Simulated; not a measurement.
# CH5AlBClO: single points with varied inputs

Aim: run CH5AlBClO under a spread of inputs, and see what each costs and gives.

Program: an electronic-structure code, Gaussian basis. Level of theory: the settings change from run to run. These are calculated values, not measurements.

## (1) The molecule

The geometry comes from an earlier relaxation with PBE0-D4 in a triple-zeta def2 set; it is a stationary point, not always the lowest conformer.

10 atoms, charge 0, spin multiplicity 1.

Atoms are counted from 1 here; the program's logs count them from 0.

Bond lengths: B1–C2 1.515 Å, B1–H6 1.199 Å, B1–H7 1.199 Å, C2–Al3 1.956 Å, C2–H8 1.094 Å, C2–H9 1.094 Å, Al3–O4 1.683 Å, Al3–Cl5 2.094 Å, O4–H10 0.956 Å. Angles: C2–B1–H6 120.6°, C2–B1–H7 120.5°, H6–B1–H7 118.8°, B1–C2–Al3 102.2°, B1–C2–H8 116.9°, B1–C2–H9 117.0°, Al3–C2–H8 102.4°, Al3–C2–H9 102.0°, H8–C2–H9 113.0°, C2–Al3–O4 118.9°, C2–Al3–Cl5 120.9°, O4–Al3–Cl5 120.1°, Al3–O4–H10 124.0°.

## (2) r2SCAN50/def2-TZVP

This run has charge -1, multiplicity 2, restricted open-shell orbitals, a point charge of -1.00 e beside it, D4 dispersion.

Contents of in.yaml:

```yaml
crystal:
  periodic: [false, false, false]
  atoms:
    - {symbol: B, position_ang: [-0.229093, 0.848792, 1.427074]}
    - {symbol: C, position_ang: [-1.015507, 0.167507, 0.325725]}
    - {symbol: Al, position_ang: [0.388705, -0.310126, -0.949975]}
    - {symbol: O, position_ang: [1.116859, -1.823006, -0.829843]}
    - {symbol: Cl, position_ang: [0.913730, 0.986069, -2.508385]}
    - {symbol: H, position_ang: [0.242373, 0.209260, 2.324647]}
    - {symbol: H, position_ang: [0.009879, 2.022511, 1.366991]}
    - {symbol: H, position_ang: [-1.674129, 0.799923, -0.276950]}
    - {symbol: H, position_ang: [-1.453838, -0.807648, 0.557753]}
    - {symbol: H, position_ang: [1.784221, -2.144383, -1.434138]}
basis:
  gaussian: {orbitals: def2-TZVP, point_charges: [{charge: -1.00, position_ang: [6.296, 0.985, -0.731]}]}
total_charge: -1
magnetization: {spin_polarized: false, initial_magnetization: 1}
hamiltonian: {xc: {name: r2SCAN50}, dispersion: d4}
```

Run with:

```
$ dft run in.yaml --threads 4 --pin off --events-out ev --progress --plain --max-ram 10444MiB
```

The log of the run:

```text
Functional definition: r2SCAN50
  name "r2SCAN50"
  cite "Bursch, Neugebauer, Ehlert & Grimme, J. Chem. Phys. 156, 134105 (2022) doi:10.1063/5.0086040"
  cite "Furness, Kaplan, Ning, Perdew & Sun, J. Phys. Chem. Lett. 11, 8208 (2020) doi:10.1021/acs.jpclett.0c02405"
  cite "Furness, Kaplan, Ning, Perdew & Sun, J. Phys. Chem. Lett. 11, 9248 (2020) doi:10.1021/acs.jpclett.0c03077"
  parent r2scan
  parameter a = 0.5
  parameter k0 = 0.174
  parameter k1 = 0.065
  parameter a1 = 4.9479
  exchange = (1 - a)*r2scan_x(k0 = k0, k1 = k1, a1 = a1) + a*exact_x
  correlation = r2scan_c
1408 factors; their error is unknown
mean field evaluation 1: about -22954.1744 eV, gradient 4.7e1 eV
mean field evaluation 2: about -22949.8482 eV, gradient 5.6e1 eV
mean field evaluation 4: about -22959.8955 eV, gradient 3.3e0 eV
mean field evaluation 8: about -22959.9329 eV, gradient 1.2e-1 eV
mean field evaluation 16: about -22960.0508 eV, gradient 1.4e-3 eV
mean field evaluation 32: about -22960.0143 eV, gradient 2.7e0 eV
mean field -22960.05083157 eV, -843.7663051789 hartree, gradient 4.8e-5 eV, S^2 0.750000; 3 other end points of the search recorded, 0 dependent functions left out
reference -22960.05084222 eV, -843.7663055703 hartree; 28, 27 occupied and 169, 170 virtual orbitals, 1408 factors
Total energy: -22960.13072517 eV, -843.7692412146 hartree
```

Wall time 8.5 s (4 threads of AMD EPYC 7B13, shared host); peak memory 0.58 GiB.

## (3) B2PLYP/def2-mTZVP

Set apart from the defaults: atoms shaken by 0.08 Å, a grid of angular degree 23, finite nuclei, high accuracy.

Contents of in.yaml:

```yaml
crystal:
  periodic: [false, false, false]
  atoms:
    - {symbol: B, position_ang: [-0.199074, 0.871861, 1.352658]}
    - {symbol: C, position_ang: [-1.055208, 0.323385, 0.418403]}
    - {symbol: Al, position_ang: [0.578242, -0.344473, -0.967230]}
    - {symbol: O, position_ang: [1.077908, -1.663192, -0.674218]}
    - {symbol: Cl, position_ang: [0.972598, 0.988283, -2.562540]}
    - {symbol: H, position_ang: [0.212577, 0.152683, 2.321500]}
    - {symbol: H, position_ang: [-0.037707, 1.902032, 1.382357]}
    - {symbol: H, position_ang: [-1.601809, 0.725387, -0.287329]}
    - {symbol: H, position_ang: [-1.482016, -0.883806, 0.455941]}
    - {symbol: H, position_ang: [1.785271, -2.204832, -1.376204]}
basis:
  gaussian: {orbitals: def2-mTZVP, final_grid: {core_spheres: 8, valence_spheres: 7, degree: 23}, nuclear_model: gaussian}
hamiltonian: {xc: {name: B2PLYP}}
accuracy: high
output: {forces: true}
```

The command is unchanged.

The log of the run, shortened:

```text
Functional definition: B2PLYP
  name "B2PLYP"
  cite "Grimme, J. Chem. Phys. 124, 034108 (2006) doi:10.1063/1.2148954"
  cite "Becke, Phys. Rev. A 38, 3098 (1988) doi:10.1103/PhysRevA.38.3098"
  cite "Lee, Yang & Parr, Phys. Rev. B 37, 785 (1988) doi:10.1103/PhysRevB.37.785"
[...]
2478 factors; integrals over basis functions are off by at most 4.6e-9 eV
[...]
mean field -22945.81363953 eV, -843.2430980217 hartree, gradient 1.9e-8 eV, S^2 0.000000; 0 other end points of the search recorded, 0 dependent functions left out
13 core orbitals not correlated: weight in the atoms' cores, before any rotation towards them, 0.999 or more for the frozen orbitals, at most 0.000 for the correlated occupied ones
reference -22945.81366644 eV, -843.2430990106 hartree; 14, 14 occupied and 94, 94 virtual orbitals, 2478 factors
second order -20.63223371 eV of doubles, -0.00000000 eV of singles
[...]
Atom 0 at    -0.199074     0.871861     1.352658 Å, force     1.595645    -3.942840     4.440633 eV/Å
Atom 1 at    -1.055208     0.323385     0.418403 Å, force    -0.075477    -8.410856    -1.517991 eV/Å
Atom 2 at     0.578242    -0.344473    -0.967230 Å, force    -6.459225    14.167264    -1.168062 eV/Å
Atom 3 at     1.077908    -1.663192    -0.674218 Å, force     8.557971   -15.495408    -1.062469 eV/Å
Atom 4 at     0.972598     0.988283    -2.562540 Å, force     0.048288    -0.277198     0.067823 eV/Å
Atom 5 at     0.212577     0.152683     2.321500 Å, force    -0.118040     0.809389    -1.256586 eV/Å
Atom 6 at    -0.037707     1.902032     1.382357 Å, force     1.218044     5.110715     0.044287 eV/Å
Atom 7 at    -1.601809     0.725387    -0.287329 Å, force    -2.874587     2.830187    -3.300406 eV/Å
Atom 8 at    -1.482016    -0.883806     0.455941 Å, force     1.217181     3.129386     0.345727 eV/Å
Atom 9 at     1.785271    -2.204832    -1.376204 Å, force    -3.109799     2.079362     3.407045 eV/Å
Dipole moment:     0.241691    -0.571486    -0.532508 e Å
```

Run time: 6 s. Hardware: 4 threads of AMD EPYC 7B13, shared host; peak memory 0.61 GiB.

Largest force 17.733 eV/Å, dipole 3.93 D.

## (4) r2SCAN0/x2c-TZVPPall

Options: multiplicity 3, atoms shaken by 0.08 Å, D3(BJ) with three-body dispersion.

Contents of in.yaml:

```yaml
crystal:
  periodic: [false, false, false]
  atoms:
    - {symbol: B, position_ang: [-0.217698, 0.961795, 1.329736]}
    - {symbol: C, position_ang: [-1.006815, 0.204264, 0.358642]}
    - {symbol: Al, position_ang: [0.367864, -0.474689, -1.015297]}
    - {symbol: O, position_ang: [1.055568, -1.807138, -0.972954]}
    - {symbol: Cl, position_ang: [0.935749, 0.951993, -2.459385]}
    - {symbol: H, position_ang: [0.309077, 0.205030, 2.297596]}
    - {symbol: H, position_ang: [-0.101446, 1.923168, 1.289602]}
    - {symbol: H, position_ang: [-1.659879, 0.735352, -0.159064]}
    - {symbol: H, position_ang: [-1.440126, -0.877514, 0.599061]}
    - {symbol: H, position_ang: [1.766408, -2.025934, -1.429651]}
basis:
  gaussian: {orbitals: x2c-TZVPPall}
magnetization: {spin_polarized: true, initial_magnetization: 2}
hamiltonian: {xc: {name: r2SCAN0}, dispersion: d3bjatm}
output: {forces: true}
```

The command is unchanged.

The log of the run, shortened:

```text
Functional definition: r2SCAN0
  name "r2SCAN0"
  cite "Bursch, Neugebauer, Ehlert & Grimme, J. Chem. Phys. 156, 134105 (2022) doi:10.1063/5.0086040"
  cite "Furness, Kaplan, Ning, Perdew & Sun, J. Phys. Chem. Lett. 11, 8208 (2020) doi:10.1021/acs.jpclett.0c02405"
  cite "Furness, Kaplan, Ning, Perdew & Sun, J. Phys. Chem. Lett. 11, 9248 (2020) doi:10.1021/acs.jpclett.0c03077"
  parent r2scan
[...]
1386 factors; their error is unknown
[...]
mean field -23008.19327661 eV, -845.5355074019 hartree, gradient 2.0e-5 eV, S^2 2.008908; 2 other end points of the search recorded, 0 dependent functions left out
[...]
reference -23008.19329190 eV, -845.5355079638 hartree; 28, 26 occupied and 219, 221 virtual orbitals, 1386 factors
Total energy: -23008.26576138 eV, -845.5381711679 hartree
Relativity: scalar
Atom 0 at    -0.217698     0.961795     1.329736 Å, force     2.738825    -7.751843     2.870823 eV/Å
Atom 1 at    -1.006815     0.204264     0.358642 Å, force    -0.407464    -7.199697     0.111388 eV/Å
Atom 2 at     0.367864    -0.474689    -1.015297 Å, force    -3.642632     7.713506     0.006338 eV/Å
Atom 3 at     1.055568    -1.807138    -0.972954 Å, force    -0.546920    -5.503816     3.040596 eV/Å
Atom 4 at     0.935749     0.951993    -2.459385 Å, force    -0.092444     0.022602     0.188752 eV/Å
Atom 5 at     0.309077     0.205030     2.297596 Å, force    -1.293233     0.832165    -0.918906 eV/Å
Atom 6 at    -0.101446     1.923168     1.289602 Å, force     1.487848     9.329595    -0.177987 eV/Å
Atom 7 at    -1.659879     0.735352    -0.159064 Å, force    -3.711875     2.424410    -1.516789 eV/Å
Atom 8 at    -1.440126    -0.877514     0.599061 Å, force     0.870341     2.038928    -0.905442 eV/Å
Atom 9 at     1.766408    -2.025934    -1.429651 Å, force     4.597554    -1.905849    -2.698774 eV/Å
Dipole moment:    -0.155212    -0.511486    -0.221176 e Å
```

It took 14 s on 4 threads of AMD EPYC 7B13, shared host; peak memory 0.98 GiB.

Largest force 9.449 eV/Å, dipole 2.78 D, ⟨S²⟩ 2.009.

## (5) PBE0/6-31G

Set apart from the defaults: a point charge of 2.00 e beside it, high accuracy.

Contents of in.yaml:

```yaml
crystal:
  periodic: [false, false, false]
  atoms:
    - {symbol: B, position_ang: [-0.229093, 0.848792, 1.427074]}
    - {symbol: C, position_ang: [-1.015507, 0.167507, 0.325725]}
    - {symbol: Al, position_ang: [0.388705, -0.310126, -0.949975]}
    - {symbol: O, position_ang: [1.116859, -1.823006, -0.829843]}
    - {symbol: Cl, position_ang: [0.913730, 0.986069, -2.508385]}
    - {symbol: H, position_ang: [0.242373, 0.209260, 2.324647]}
    - {symbol: H, position_ang: [0.009879, 2.022511, 1.366991]}
    - {symbol: H, position_ang: [-1.674129, 0.799923, -0.276950]}
    - {symbol: H, position_ang: [-1.453838, -0.807648, 0.557753]}
    - {symbol: H, position_ang: [1.784221, -2.144383, -1.434138]}
basis:
  gaussian: {orbitals: 6-31G, point_charges: [{charge: 2.00, position_ang: [5.553, 0.259, 0.492]}]}
hamiltonian: {xc: {name: PBE0}}
accuracy: high
output: {forces: true}
```

Launched as before.

The log of the run, shortened:

```text
Functional definition: PBE0
  name "PBE0"
  cite "Adamo & Barone, J. Chem. Phys. 110, 6158 (1999) doi:10.1063/1.478522"
  cite "Perdew, Burke & Ernzerhof, Phys. Rev. Lett. 77, 3865 (1996) doi:10.1103/PhysRevLett.77.3865"
  parent pbe
[...]
1575 factors; integrals over basis functions are off by at most 4.4e-9 eV
[...]
mean field -22949.71935358 eV, -843.3866303658 hartree, gradient 4.2e-8 eV, S^2 0.000000; 0 other end points of the search recorded, 0 dependent functions left out
[...]
reference -22949.71935684 eV, -843.3866304854 hartree; 27, 27 occupied and 36, 36 virtual orbitals, 1575 factors
Total energy: -22949.71935684 eV, -843.3866304854 hartree
Atom 0 at    -0.229093     0.848792     1.427074 Å, force    -0.074774     0.183813     0.205478 eV/Å
Atom 1 at    -1.015507     0.167507     0.325725 Å, force     0.017299    -0.120636    -0.191132 eV/Å
Atom 2 at     0.388705    -0.310126    -0.949975 Å, force    -2.045049     0.244337     0.972812 eV/Å
Atom 3 at     1.116859    -1.823006    -0.829843 Å, force     1.297854    -0.332966     0.195251 eV/Å
Atom 4 at     0.913730     0.986069    -2.508385 Å, force     0.801029     0.903861    -1.035627 eV/Å
Atom 5 at     0.242373     0.209260     2.324647 Å, force     0.125817    -0.070157     0.038095 eV/Å
Atom 6 at     0.009879     2.022511     1.366991 Å, force     0.092683     0.046759    -0.024973 eV/Å
Atom 7 at    -1.674129     0.799923    -0.276950 Å, force    -0.155930     0.124499     0.072672 eV/Å
Atom 8 at    -1.453838    -0.807648     0.557753 Å, force    -0.116774    -0.061772     0.117514 eV/Å
Atom 9 at     1.784221    -2.144383    -1.434138 Å, force     0.077102    -0.958547    -0.388236 eV/Å
Dipole moment:    -0.413777    -0.264160    -0.168670 e Å
```

Run time: 2.7 s. Hardware: 4 threads of AMD EPYC 7B13, shared host.

Largest force 2.278 eV/Å, dipole 2.49 D.

(Continued in part 2 of 2.)
